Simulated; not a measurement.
# GaBr+ (doublet): PBE, r2SCAN, PBE0, B3LYP, wB97M-V over a scan of the distance Ga1–Br2, cc-pVTZ, part 2 of 3

Gaussian basis; cc-pVTZ, all electrons in the functionals.

## 17. PBE0, 3.134 Å

Contents of in.yaml:

```yaml
crystal:
  periodic: [false, false, false]
  atoms:
    - {symbol: Ga, position_ang: [0.000000, 0.000000, 0.000000]}
    - {symbol: Br, position_ang: [0.000000, 0.000000, 3.134000]}
basis:
  gaussian: {orbitals: cc-pVTZ}
total_charge: 1
magnetization: {spin_polarized: true, initial_magnetization: 1}
hamiltonian: {xc: {name: PBE0}}
output: {forces: true, orbitals: {seedname: orbitals}}
```

The run is started by

```bash
$ dft run in.yaml --threads 1 --pin off --events-out ev --progress --plain --max-ram 2393MiB
```

Output, cut to the lines that bear on the results:

```text
Functional definition: PBE0
  name "PBE0"
  cite "Adamo & Barone, J. Chem. Phys. 110, 6158 (1999) doi:10.1063/1.478522"
  cite "Perdew, Burke & Ernzerhof, Phys. Rev. Lett. 77, 3865 (1996) doi:10.1103/PhysRevLett.77.3865"
  parent pbe
[...]
566 factors; integrals over basis functions are off by at most 1.6e-3 eV
[...]
mean field -122403.40407910 eV, -4498.2421318998 hartree, gradient 6.8e-6 eV, S^2 0.753797; 3 other end points of the search recorded, 0 dependent functions left out
[...]
reference -122403.40410572 eV, -4498.2421328781 hartree; 33, 32 occupied and 53, 54 virtual orbitals, 566 factors
Total energy: -122403.40410572 eV, -4498.2421328781 hartree
Atom 0 at     0.000000     0.000000     0.000000 Å, force     0.000000     0.000000     0.193870 eV/Å
Atom 1 at     0.000000     0.000000     3.134000 Å, force    -0.000000    -0.000000    -0.193870 eV/Å
Dipole moment:    -0.000000    -0.000000    -1.038200 e Å
```

It took 16 s on 1 thread of Arm Neoverse V1, shared host.

From the report: ⟨S²⟩ of the determinant 0.754 (pure doublet: 0.75).

From 2.245 Å: +0.474 eV.

## 18. PBE0, 4.237 Å

Changes to in.yaml since step 17:

```diff
@@ -4,3 +4,3 @@
     - {symbol: Ga, position_ang: [0.000000, 0.000000, 0.000000]}
-    - {symbol: Br, position_ang: [0.000000, 0.000000, 3.134000]}
+    - {symbol: Br, position_ang: [0.000000, 0.000000, 4.237000]}
 basis:
```

Same command.

Output, cut to the lines that bear on the results:

```text
Functional definition: PBE0
  name "PBE0"
  cite "Adamo & Barone, J. Chem. Phys. 110, 6158 (1999) doi:10.1063/1.478522"
  cite "Perdew, Burke & Ernzerhof, Phys. Rev. Lett. 77, 3865 (1996) doi:10.1103/PhysRevLett.77.3865"
  parent pbe
[...]
562 factors; integrals over basis functions are off by at most 8.5e-4 eV
[...]
mean field -122403.12110434 eV, -4498.2317327690 hartree, gradient 9.8e-6 eV, S^2 0.753546; 4 other end points of the search recorded, 0 dependent functions left out
[...]
reference -122403.12113386 eV, -4498.2317338541 hartree; 33, 32 occupied and 53, 54 virtual orbitals, 562 factors
Total energy: -122403.12113386 eV, -4498.2317338541 hartree
Atom 0 at     0.000000     0.000000     0.000000 Å, force     0.000000     0.000000     0.172813 eV/Å
Atom 1 at     0.000000     0.000000     4.237000 Å, force    -0.000000    -0.000000    -0.172813 eV/Å
Dipole moment:     0.000000    -0.000000    -1.989387 e Å
```

Run time: 16 s. Hardware: 1 thread of Arm Neoverse V1, shared host.

From the report: ⟨S²⟩ of the determinant 0.754 (pure doublet: 0.75).

From 2.245 Å: +0.757 eV.

## 19. PBE0, 5.960 Å

Contents of in.yaml:

```yaml
crystal:
  periodic: [false, false, false]
  atoms:
    - {symbol: Ga, position_ang: [0.000000, 0.000000, 0.000000]}
    - {symbol: Br, position_ang: [0.000000, 0.000000, 5.960000]}
basis:
  gaussian: {orbitals: cc-pVTZ}
total_charge: 1
magnetization: {spin_polarized: true, initial_magnetization: 1}
hamiltonian: {xc: {name: PBE0}}
output: {orbitals: {seedname: orbitals}}
```

The command is unchanged.

Output, cut to the lines that bear on the results:

```text
Functional definition: PBE0
  name "PBE0"
  cite "Adamo & Barone, J. Chem. Phys. 110, 6158 (1999) doi:10.1063/1.478522"
  cite "Perdew, Burke & Ernzerhof, Phys. Rev. Lett. 77, 3865 (1996) doi:10.1103/PhysRevLett.77.3865"
  parent pbe
[...]
562 factors; integrals over basis functions are off by at most 7.8e-4 eV
[...]
mean field -122402.98980642 eV, -4498.2269076595 hartree, gradient 3.1e-6 eV, S^2 0.753254; 4 other end points of the search recorded, 0 dependent functions left out
reference -122402.98983929 eV, -4498.2269088675 hartree; 33, 32 occupied and 53, 54 virtual orbitals, 562 factors
Total energy: -122402.98983929 eV, -4498.2269088675 hartree
```

It took 15 s on 1 thread of Arm Neoverse V1, shared host.

From the report: ⟨S²⟩ of the determinant 0.753 (pure doublet: 0.75).

From 2.245 Å: +0.888 eV.

## 20. B3LYP, 2.042 Å

Contents of in.yaml:

```yaml
crystal:
  periodic: [false, false, false]
  atoms:
    - {symbol: Ga, position_ang: [0.000000, 0.000000, 0.000000]}
    - {symbol: Br, position_ang: [0.000000, 0.000000, 2.042000]}
basis:
  gaussian: {orbitals: cc-pVTZ}
total_charge: 1
magnetization: {spin_polarized: true, initial_magnetization: 1}
hamiltonian: {xc: {name: B3LYP}}
```

The command is unchanged.

Output, cut to the lines that bear on the results:

```text
Functional definition: B3LYP
  name "B3LYP"
  cite "Stephens, Devlin, Chabalowski & Frisch, J. Phys. Chem. 98, 11623 (1994) doi:10.1021/j100096a001"
  cite "Becke, Phys. Rev. A 38, 3098 (1988) doi:10.1103/PhysRevA.38.3098"
  cite "Lee, Yang & Parr, Phys. Rev. B 37, 785 (1988) doi:10.1103/PhysRevB.37.785"
  cite "Vosko, Wilk & Nusair, Can. J. Phys. 58, 1200 (1980) doi:10.1139/p80-159"
[...]
570 factors; integrals over basis functions are off by at most 1.3e-3 eV
[...]
mean field -122420.52136322 eV, -4498.8711804885 hartree, gradient 5.8e-5 eV, S^2 0.752638; 0 other end points of the search recorded, 0 dependent functions left out
reference -122420.52155253 eV, -4498.8711874457 hartree; 33, 32 occupied and 53, 54 virtual orbitals, 570 factors
Total energy: -122420.52155253 eV, -4498.8711874457 hartree
```

Run time: 4.7 s. Hardware: 1 thread of Arm Neoverse V1, shared host.

From the report: ⟨S²⟩ of the determinant 0.753 (pure doublet: 0.75).

## 21. B3LYP, 2.245 Å

Changes to in.yaml since step 20:

```diff
@@ -4,3 +4,3 @@
     - {symbol: Ga, position_ang: [0.000000, 0.000000, 0.000000]}
-    - {symbol: Br, position_ang: [0.000000, 0.000000, 2.042000]}
+    - {symbol: Br, position_ang: [0.000000, 0.000000, 2.245200]}
 basis:
```

Launched as before.

Output, cut to the lines that bear on the results:

```text
Functional definition: B3LYP
  name "B3LYP"
  cite "Stephens, Devlin, Chabalowski & Frisch, J. Phys. Chem. 98, 11623 (1994) doi:10.1021/j100096a001"
  cite "Becke, Phys. Rev. A 38, 3098 (1988) doi:10.1103/PhysRevA.38.3098"
  cite "Lee, Yang & Parr, Phys. Rev. B 37, 785 (1988) doi:10.1103/PhysRevB.37.785"
  cite "Vosko, Wilk & Nusair, Can. J. Phys. 58, 1200 (1980) doi:10.1139/p80-159"
[...]
573 factors; integrals over basis functions are off by at most 8.0e-4 eV
[...]
mean field -122420.96664115 eV, -4498.8875441508 hartree, gradient 2.6e-5 eV, S^2 0.754409; 1 other end points of the search recorded, 0 dependent functions left out
reference -122420.96683411 eV, -4498.8875512418 hartree; 33, 32 occupied and 53, 54 virtual orbitals, 573 factors
Total energy: -122420.96683411 eV, -4498.8875512418 hartree
```

Run time: 5.5 s. Hardware: 1 thread of Arm Neoverse V1, shared host.

From the report: ⟨S²⟩ of the determinant 0.754 (pure doublet: 0.75).

## 22. B3LYP, 2.467 Å

Changes to in.yaml since step 21:

```diff
@@ -4,3 +4,3 @@
     - {symbol: Ga, position_ang: [0.000000, 0.000000, 0.000000]}
-    - {symbol: Br, position_ang: [0.000000, 0.000000, 2.245200]}
+    - {symbol: Br, position_ang: [0.000000, 0.000000, 2.467000]}
 basis:
```

Same command.

Output, cut to the lines that bear on the results:

```text
Functional definition: B3LYP
  name "B3LYP"
  cite "Stephens, Devlin, Chabalowski & Frisch, J. Phys. Chem. 98, 11623 (1994) doi:10.1021/j100096a001"
  cite "Becke, Phys. Rev. A 38, 3098 (1988) doi:10.1103/PhysRevA.38.3098"
  cite "Lee, Yang & Parr, Phys. Rev. B 37, 785 (1988) doi:10.1103/PhysRevB.37.785"
  cite "Vosko, Wilk & Nusair, Can. J. Phys. 58, 1200 (1980) doi:10.1139/p80-159"
[...]
571 factors; integrals over basis functions are off by at most 6.7e-4 eV
[...]
mean field -122420.87745915 eV, -4498.8842667727 hartree, gradient 4.9e-6 eV, S^2 0.757059; 1 other end points of the search recorded, 0 dependent functions left out
reference -122420.87765629 eV, -4498.8842740176 hartree; 33, 32 occupied and 53, 54 virtual orbitals, 571 factors
Total energy: -122420.87765629 eV, -4498.8842740176 hartree
```

Run time: 6.5 s. Hardware: 1 thread of Arm Neoverse V1, shared host.

From the report: ⟨S²⟩ of the determinant 0.757 (pure doublet: 0.75).

From 2.245 Å: +0.089 eV.

## 23. B3LYP, 3.134 Å

Changes to in.yaml since step 22:

```diff
@@ -4,3 +4,3 @@
     - {symbol: Ga, position_ang: [0.000000, 0.000000, 0.000000]}
-    - {symbol: Br, position_ang: [0.000000, 0.000000, 2.467000]}
+    - {symbol: Br, position_ang: [0.000000, 0.000000, 3.134000]}
 basis:
```

Same command.

Output, cut to the lines that bear on the results:

```text
Functional definition: B3LYP
  name "B3LYP"
  cite "Stephens, Devlin, Chabalowski & Frisch, J. Phys. Chem. 98, 11623 (1994) doi:10.1021/j100096a001"
  cite "Becke, Phys. Rev. A 38, 3098 (1988) doi:10.1103/PhysRevA.38.3098"
  cite "Lee, Yang & Parr, Phys. Rev. B 37, 785 (1988) doi:10.1103/PhysRevB.37.785"
  cite "Vosko, Wilk & Nusair, Can. J. Phys. 58, 1200 (1980) doi:10.1139/p80-159"
[...]
566 factors; integrals over basis functions are off by at most 1.6e-3 eV
[...]
mean field -122420.71307358 eV, -4498.8782257144 hartree, gradient 9.8e-6 eV, S^2 0.752781; 5 other end points of the search recorded, 0 dependent functions left out
reference -122420.71328358 eV, -4498.8782334319 hartree; 33, 32 occupied and 53, 54 virtual orbitals, 566 factors
Total energy: -122420.71328358 eV, -4498.8782334319 hartree
```

Run time: 19 s. Hardware: 1 thread of Arm Neoverse V1, shared host.

From the report: ⟨S²⟩ of the determinant 0.753 (pure doublet: 0.75).

From 2.245 Å: +0.254 eV.

## 24. B3LYP, 4.237 Å

Changes to in.yaml since step 23:

```diff
@@ -4,3 +4,3 @@
     - {symbol: Ga, position_ang: [0.000000, 0.000000, 0.000000]}
-    - {symbol: Br, position_ang: [0.000000, 0.000000, 3.134000]}
+    - {symbol: Br, position_ang: [0.000000, 0.000000, 4.237000]}
 basis:
```

The command is unchanged.

Output, cut to the lines that bear on the results:

```text
Functional definition: B3LYP
  name "B3LYP"
  cite "Stephens, Devlin, Chabalowski & Frisch, J. Phys. Chem. 98, 11623 (1994) doi:10.1021/j100096a001"
  cite "Becke, Phys. Rev. A 38, 3098 (1988) doi:10.1103/PhysRevA.38.3098"
  cite "Lee, Yang & Parr, Phys. Rev. B 37, 785 (1988) doi:10.1103/PhysRevB.37.785"
  cite "Vosko, Wilk & Nusair, Can. J. Phys. 58, 1200 (1980) doi:10.1139/p80-159"
[...]
562 factors; integrals over basis functions are off by at most 8.5e-4 eV
[...]
mean field -122420.46737305 eV, -4498.8691963865 hartree, gradient 1.9e-6 eV, S^2 0.752664; 4 other end points of the search recorded, 0 dependent functions left out
reference -122420.46760543 eV, -4498.8692049262 hartree; 33, 32 occupied and 53, 54 virtual orbitals, 562 factors
Total energy: -122420.46760543 eV, -4498.8692049262 hartree
```

Wall time 14 s (1 thread of Arm Neoverse V1, shared host).

From the report: ⟨S²⟩ of the determinant 0.753 (pure doublet: 0.75).

From 2.245 Å: +0.499 eV.

## 25. B3LYP, 5.960 Å

Changes to in.yaml since step 24:

```diff
@@ -4,3 +4,3 @@
     - {symbol: Ga, position_ang: [0.000000, 0.000000, 0.000000]}
-    - {symbol: Br, position_ang: [0.000000, 0.000000, 4.237000]}
+    - {symbol: Br, position_ang: [0.000000, 0.000000, 5.960000]}
 basis:
```

The command is unchanged.

Output, cut to the lines that bear on the results:

```text
Functional definition: B3LYP
  name "B3LYP"
  cite "Stephens, Devlin, Chabalowski & Frisch, J. Phys. Chem. 98, 11623 (1994) doi:10.1021/j100096a001"
  cite "Becke, Phys. Rev. A 38, 3098 (1988) doi:10.1103/PhysRevA.38.3098"
  cite "Lee, Yang & Parr, Phys. Rev. B 37, 785 (1988) doi:10.1103/PhysRevB.37.785"
  cite "Vosko, Wilk & Nusair, Can. J. Phys. 58, 1200 (1980) doi:10.1139/p80-159"
[...]
562 factors; integrals over basis functions are off by at most 7.8e-4 eV
[...]
mean field -122420.34105929 eV, -4498.8645544413 hartree, gradient 1.6e-6 eV, S^2 0.752346; 4 other end points of the search recorded, 0 dependent functions left out
reference -122420.34132439 eV, -4498.8645641837 hartree; 33, 32 occupied and 53, 54 virtual orbitals, 562 factors
Total energy: -122420.34132439 eV, -4498.8645641837 hartree
```

Run time: 18 s. Hardware: 1 thread of Arm Neoverse V1, shared host.

From the report: ⟨S²⟩ of the determinant 0.752 (pure doublet: 0.75).

From 2.245 Å: +0.626 eV.

## 26. wB97M-V, 2.042 Å

Contents of in.yaml:

```yaml
crystal:
  periodic: [false, false, false]
  atoms:
    - {symbol: Ga, position_ang: [0.000000, 0.000000, 0.000000]}
    - {symbol: Br, position_ang: [0.000000, 0.000000, 2.042000]}
basis:
  gaussian: {orbitals: cc-pVTZ}
total_charge: 1
magnetization: {spin_polarized: true, initial_magnetization: 1}
hamiltonian: {xc: {name: wB97M-V}}
output: {orbitals: {seedname: orbitals}}
```

Launched as before.

Output, cut to the lines that bear on the results:

```text
Functional definition: wB97M-V
  name "wB97M-V"
  cite "Mardirossian & Head-Gordon, J. Chem. Phys. 144, 214110 (2016) doi:10.1063/1.4952647"
  cite "Becke, J. Chem. Phys. 107, 8554 (1997) doi:10.1063/1.475007"
  cite "Vydrov & Van Voorhis, J. Chem. Phys. 133, 244103 (2010) doi:10.1063/1.3521275"
  # Of w^i u^j: cxij and so on, Table III.
[...]
  gx(w, u) = 1 - cx + cx01*u + cx10*w
[...]
570 factors; integrals over basis functions are off by at most 1.3e-3 eV
129 factors; integrals over basis functions are off by at most 3.5e-5 eV
[...]
mean field -122411.79122291 eV, -4498.5503537498 hartree, gradient 1.2e-5 eV, S^2 0.753789; 0 other end points of the search recorded, 0 dependent functions left out
reference -122411.79126055 eV, -4498.5503551328 hartree; 33, 32 occupied and 53, 54 virtual orbitals, 570 factors
Total energy: -122411.79126055 eV, -4498.5503551328 hartree
```

It took 19 s on 1 thread of Arm Neoverse V1, shared host; peak memory 0.3 GiB.

From the report: ⟨S²⟩ of the determinant 0.754 (pure doublet: 0.75).

## 27. wB97M-V, 2.245 Å

Contents of in.yaml:

```yaml
crystal:
  periodic: [false, false, false]
  atoms:
    - {symbol: Ga, position_ang: [0.000000, 0.000000, 0.000000]}
    - {symbol: Br, position_ang: [0.000000, 0.000000, 2.245200]}
basis:
  gaussian: {orbitals: cc-pVTZ}
total_charge: 1
magnetization: {spin_polarized: true, initial_magnetization: 1}
hamiltonian: {xc: {name: wB97M-V}}
output: {forces: true, orbitals: {seedname: orbitals}}
```

Launched as before.

Output:

```text
Functional definition: wB97M-V
  name "wB97M-V"
  cite "Mardirossian & Head-Gordon, J. Chem. Phys. 144, 214110 (2016) doi:10.1063/1.4952647"
  cite "Becke, J. Chem. Phys. 107, 8554 (1997) doi:10.1063/1.475007"
  cite "Vydrov & Van Voorhis, J. Chem. Phys. 133, 244103 (2010) doi:10.1063/1.3521275"
  # Of w^i u^j: cxij and so on, Table III.
  parameter omega = 0.3/bohr
  parameter cx = 0.15
  parameter cx01 = 1.007
  parameter cx10 = 0.259
  parameter css00 = 0.443
  parameter css04 = -1.437
  parameter css10 = -4.535
  parameter css20 = -3.390
  parameter css43 = 4.278
  parameter cos00 = 1.000
  parameter cos10 = 1.358
  parameter cos20 = 2.924
  parameter cos21 = -8.812
  parameter cos60 = -1.390
  parameter cos61 = 9.142
  parameter b = 6.0
  parameter c = 0.01
  gx(w, u) = 1 - cx + cx01*u + cx10*w
  gss(w, u) = css00 + css04*u^4 + css10*w + css20*w^2 + css43*w^4*u^3
  gos(w, u) = cos00 + cos10*w + (cos20 + cos21*u)*w^2 + (cos60 + cos61*u)*w^6
  exchange = spin_sum(e_x_unif_sr(omega)*gx(b97_w, b97_u_x)) + cx*exact_x_sr(omega) + exact_x_lr(omega)
  correlation = spin_sum(e_c_pw_mod_same_spin*gss(b97_w, b97_u_same))
      + integral(e_c_pw_mod_opposite_spin*gos(b97_w_opposite, b97_u_opposite)) + vv10(b, c)
573 factors; integrals over basis functions are off by at most 8.0e-4 eV
129 factors; integrals over basis functions are off by at most 3.9e-5 eV
mean field evaluation 1: about -122408.3943 eV, gradient 2.4e1 eV
mean field evaluation 2: about -122408.8799 eV, gradient 2.7e1 eV
mean field evaluation 4: about -122412.1464 eV, gradient 6.7e-1 eV
mean field evaluation 8: about -122412.1575 eV, gradient 1.4e-2 eV
mean field evaluation 16: about -122412.1575 eV, gradient 3.2e-5 eV
mean field -122412.15751292 eV, -4498.5638146593 hartree, gradient 3.2e-5 eV, S^2 0.757908; 1 other end points of the search recorded, 0 dependent functions left out
the calculation of the forces begins
reference -122412.15755153 eV, -4498.5638160783 hartree; 33, 32 occupied and 53, 54 virtual orbitals, 573 factors
Total energy: -122412.15755153 eV, -4498.5638160783 hartree
Atom 0 at     0.000000     0.000000     0.000000 Å, force     0.000000    -0.000000    -0.098637 eV/Å
Atom 1 at     0.000000     0.000000     2.245200 Å, force     0.000000    -0.000000     0.098637 eV/Å
Dipole moment:     0.000000    -0.000000    -0.874743 e Å
```

It took 23 s on 1 thread of Arm Neoverse V1, shared host; peak memory 0.3 GiB.

From the report: ⟨S²⟩ of the determinant 0.758 (pure doublet: 0.75).

## 28. wB97M-V, 2.467 Å

Contents of in.yaml:

```yaml
crystal:
  periodic: [false, false, false]
  atoms:
    - {symbol: Ga, position_ang: [0.000000, 0.000000, 0.000000]}
    - {symbol: Br, position_ang: [0.000000, 0.000000, 2.467000]}
basis:
  gaussian: {orbitals: cc-pVTZ}
total_charge: 1
magnetization: {spin_polarized: true, initial_magnetization: 1}
hamiltonian: {xc: {name: wB97M-V}}
output: {orbitals: {seedname: orbitals}}
```

Same command.

Output, cut to the lines that bear on the results:

```text
Functional definition: wB97M-V
  name "wB97M-V"
  cite "Mardirossian & Head-Gordon, J. Chem. Phys. 144, 214110 (2016) doi:10.1063/1.4952647"
  cite "Becke, J. Chem. Phys. 107, 8554 (1997) doi:10.1063/1.475007"
  cite "Vydrov & Van Voorhis, J. Chem. Phys. 133, 244103 (2010) doi:10.1063/1.3521275"
  # Of w^i u^j: cxij and so on, Table III.
[...]
  gx(w, u) = 1 - cx + cx01*u + cx10*w
[...]
571 factors; integrals over basis functions are off by at most 6.7e-4 eV
129 factors; integrals over basis functions are off by at most 4.3e-5 eV
[...]
mean field -122412.01417896 eV, -4498.5585472334 hartree, gradient 9.3e-6 eV, S^2 0.764236; 1 other end points of the search recorded, 0 dependent functions left out
reference -122412.01421867 eV, -4498.5585486928 hartree; 33, 32 occupied and 53, 54 virtual orbitals, 571 factors
Total energy: -122412.01421867 eV, -4498.5585486928 hartree
```

Wall time 27 s (1 thread of Arm Neoverse V1, shared host); peak memory 0.32 GiB.

From the report: ⟨S²⟩ of the determinant 0.764 (pure doublet: 0.75).

From 2.245 Å: +0.143 eV.

## 29. wB97M-V, 3.134 Å

Contents of in.yaml:

```yaml
crystal:
  periodic: [false, false, false]
  atoms:
    - {symbol: Ga, position_ang: [0.000000, 0.000000, 0.000000]}
    - {symbol: Br, position_ang: [0.000000, 0.000000, 3.134000]}
basis:
  gaussian: {orbitals: cc-pVTZ}
total_charge: 1
magnetization: {spin_polarized: true, initial_magnetization: 1}
hamiltonian: {xc: {name: wB97M-V}}
output: {forces: true, orbitals: {seedname: orbitals}}
```

Same command.

Output:

```text
Functional definition: wB97M-V
  name "wB97M-V"
  cite "Mardirossian & Head-Gordon, J. Chem. Phys. 144, 214110 (2016) doi:10.1063/1.4952647"
  cite "Becke, J. Chem. Phys. 107, 8554 (1997) doi:10.1063/1.475007"
  cite "Vydrov & Van Voorhis, J. Chem. Phys. 133, 244103 (2010) doi:10.1063/1.3521275"
  # Of w^i u^j: cxij and so on, Table III.
  parameter omega = 0.3/bohr
  parameter cx = 0.15
  parameter cx01 = 1.007
  parameter cx10 = 0.259
  parameter css00 = 0.443
  parameter css04 = -1.437
  parameter css10 = -4.535
  parameter css20 = -3.390
  parameter css43 = 4.278
  parameter cos00 = 1.000
  parameter cos10 = 1.358
  parameter cos20 = 2.924
  parameter cos21 = -8.812
  parameter cos60 = -1.390
  parameter cos61 = 9.142
  parameter b = 6.0
  parameter c = 0.01
  gx(w, u) = 1 - cx + cx01*u + cx10*w
  gss(w, u) = css00 + css04*u^4 + css10*w + css20*w^2 + css43*w^4*u^3
  gos(w, u) = cos00 + cos10*w + (cos20 + cos21*u)*w^2 + (cos60 + cos61*u)*w^6
  exchange = spin_sum(e_x_unif_sr(omega)*gx(b97_w, b97_u_x)) + cx*exact_x_sr(omega) + exact_x_lr(omega)
  correlation = spin_sum(e_c_pw_mod_same_spin*gss(b97_w, b97_u_same))
      + integral(e_c_pw_mod_opposite_spin*gos(b97_w_opposite, b97_u_opposite)) + vv10(b, c)
566 factors; integrals over basis functions are off by at most 1.6e-3 eV
134 factors; integrals over basis functions are off by at most 4.2e-5 eV
mean field evaluation 1: about -122403.1760 eV, gradient 2.8e1 eV
mean field evaluation 2: about -122326.4679 eV, gradient 9.8e1 eV
mean field evaluation 4: about -122411.2304 eV, gradient 4.2e0 eV
mean field evaluation 8: about -122411.5924 eV, gradient 4.9e-1 eV
mean field evaluation 16: about -122411.5986 eV, gradient 1.1e-3 eV
mean field evaluation 32: about -122411.8940 eV, gradient 2.5e-1 eV
mean field -122411.90065458 eV, -4498.5543752894 hartree, gradient 3.9e-6 eV, S^2 0.752597; 4 other end points of the search recorded, 0 dependent functions left out
the calculation of the forces begins
reference -122411.90069606 eV, -4498.5543768139 hartree; 33, 32 occupied and 53, 54 virtual orbitals, 566 factors
Total energy: -122411.90069606 eV, -4498.5543768139 hartree
Atom 0 at     0.000000     0.000000     0.000000 Å, force    -0.000000     0.000000     0.129246 eV/Å
Atom 1 at     0.000000     0.000000     3.134000 Å, force     0.000000     0.000000    -0.129246 eV/Å
Dipole moment:    -0.000000    -0.000000    -1.076696 e Å
```

Wall time 67 s (1 thread of Arm Neoverse V1, shared host); peak memory 0.34 GiB.

From the report: ⟨S²⟩ of the determinant 0.753 (pure doublet: 0.75).

From 2.245 Å: +0.257 eV.

[end of part 2 of 3]
